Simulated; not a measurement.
# GaSiNH (doublet): relaxing a cheap start

Aim: relax a generated start of GaSiNH (doublet) and see which bonds hold.

Method: UKS PBE0/def2-TZVP; program: unnamed code, Gaussian basis.

## (1) Starting geometry

4 atoms, charge 0, spin multiplicity 2.

Atoms are counted from 1 here; the program's logs count them from 0.

Bond lengths: Ga1–N2 1.883 Å, Ga1–H4 1.928 Å, N2–Si3 1.601 Å. Angles: N2–Ga1–H4 114.3°, Ga1–N2–Si3 168.2°.

The start was built by rule and, where that kept it together, relaxed with GFN2-xTB. Sticks and bond lists go by distance. No spin-orbit coupling is included. 

## (2) The run

Contents of in.yaml:

```yaml
crystal:
  periodic: [false, false, false]
  atoms:
    - {symbol: Ga, position_ang: [-1.079327, -0.152628, 0.000169]}
    - {symbol: N, position_ang: [0.801608, -0.056042, -0.000890]}
    - {symbol: Si, position_ang: [2.350077, 0.350789, -0.000286]}
    - {symbol: H, position_ang: [-1.961460, 1.562152, 0.008604]}
basis:
  gaussian: {orbitals: def2-TZVP}
magnetization: {spin_polarized: true, initial_magnetization: 1}
hamiltonian: {xc: pbe0}
relax: {f_tol: 0.004, max_steps: 80}
```

Started as:

```bash
> dft run in.yaml --threads 1 --pin off --events-out ev --progress --plain --max-ram 2176MiB
```

The program printed, shortened:

```text
Functional definition: PBE0
  name "PBE0"
  cite "Adamo & Barone, J. Chem. Phys. 110, 6158 (1999) doi:10.1063/1.478522"
  cite "Perdew, Burke & Ernzerhof, Phys. Rev. Lett. 77, 3865 (1996) doi:10.1103/PhysRevLett.77.3865"
  parent pbe
[...]
880 factors; their error is unknown
[...]
mean field -61748.88158854 eV, -2269.2295434838 hartree, gradient 4.7e-5 eV, S^2 0.763128; 0 other end points of the search recorded, 0 dependent functions left out
[...]
reference -61748.88161462 eV, -2269.2295444420 hartree; 27, 26 occupied and 95, 96 virtual orbitals, 880 factors
relax step   1: F+E_penalty+E_count = -61748.88158854 eV  Δ(F+E_penalty+E_count) = +0.000e0 eV  max|allowed force component| = 1.535e0 eV/Å  Δτ_max = 0.0000 Å  (38 SCF iters, accepted)
[...]
relax step   3: F+E_penalty+E_count = -61749.29589929 eV  Δ(F+E_penalty+E_count) = -2.326e-2 eV  max|allowed force component| = 3.300e-1 eV/Å  Δτ_max = 0.0214 Å  (42 SCF iters, accepted)
[...]
relax step   5: F+E_penalty+E_count = -61749.31195956 eV  Δ(F+E_penalty+E_count) = -6.083e-3 eV  max|allowed force component| = 7.625e-2 eV/Å  Δτ_max = 0.0341 Å  (42 SCF iters, accepted)
[...]
relax step   7: F+E_penalty+E_count = -61749.32412014 eV  Δ(F+E_penalty+E_count) = +1.070e-3 eV  max|allowed force component| = 5.787e-1 eV/Å  Δτ_max = 0.0874 Å  (45 SCF iters, rejected (line search))
[...]
relax step   8: F+E_penalty+E_count = -61749.32850821 eV  Δ(F+E_penalty+E_count) = -3.318e-3 eV  max|allowed force component| = 2.814e-2 eV/Å  Δτ_max = 0.0437 Å  (42 SCF iters, accepted)
[...]
relax step   9: F+E_penalty+E_count = -61749.32866163 eV  Δ(F+E_penalty+E_count) = -1.534e-4 eV  max|allowed force component| = 3.609e-3 eV/Å  Δτ_max = 0.0102 Å  (40 SCF iters, accepted)
880 factors; their error is unknown
[...]
mean field -61749.32866163 eV, -2269.2459731165 hartree, gradient 1.4e-5 eV, S^2 0.754780; 1 other end points of the search recorded, 0 dependent functions left out
[...]
reference -61749.32868825 eV, -2269.2459740951 hartree; 27, 26 occupied and 95, 96 virtual orbitals, 880 factors
Total energy: -61749.32868825 eV, -2269.2459740951 hartree
Atom 0 at    -1.048017     0.017459     0.000911 Å, force    -0.001574     0.000420     0.000003 eV/Å
Atom 1 at     0.776380     0.208424     0.000324 Å, force     0.003609     0.002331     0.000008 eV/Å
Atom 2 at     2.345678     0.149487    -0.001191 Å, force    -0.002929    -0.001229    -0.000003 eV/Å
Atom 3 at    -1.963143     1.328901     0.007554 Å, force     0.000894    -0.001522    -0.000008 eV/Å
Dipole moment:     0.180362    -0.066005    -0.000441 e Å
```

It took 74 s on 1 thread of Arm Neoverse V1, shared host; peak memory 0.3 GiB.

Step by step: (the energy doesn't fall at every step)

```tsv
step	energy from step 1 (eV)	largest force component (eV/Å)
1	0.0000	1.5353
2	-0.3911	0.8729
3	-0.4143	0.3300
4	-0.4243	0.1401
5	-0.4304	0.0762
6	-0.4436	0.1750
7	-0.4425	0.5787
8	-0.4469	0.0281
9	-0.4471	0.0036
```

Close pairs (by a distance rule), those that changed most:

```tsv
bond	before (Å)	after (Å)	change (Å)
Ga1–H4	1.928	1.599	-0.329
Ga1–N2	1.883	1.834	-0.049
N2–Si3	1.601	1.570	-0.031
```

Mulliken charges at the end point, from the report:

```tsv
atom	value (e)
Ga1	0.19
N2	-0.35
Si3	0.22
H4	-0.06
```

At the end: Bond lengths: Ga1–N2 1.834 Å, Ga1–H4 1.599 Å, N2–Si3 1.570 Å. Angles: N2–Ga1–H4 118.9°, Ga1–N2–Si3 171.9°.

## (3) What came out

| quantity | value |
| --- | --- |
| steps | 9 |
| energy gained | 0.447 eV |
| shift from the start (rms) | 0.221 Å |
| total energy | -61749.3287 eV |
| dipole moment | 0.92 D |
| ⟨S²⟩ | 0.755 |

What this shows: The bonds of the start are those of the end. Ga1–H4 went from 1.928 to 1.599 Å. No vibrations were run, so this is a stationary point, not a proven minimum, and this spin need not be the ground state's.
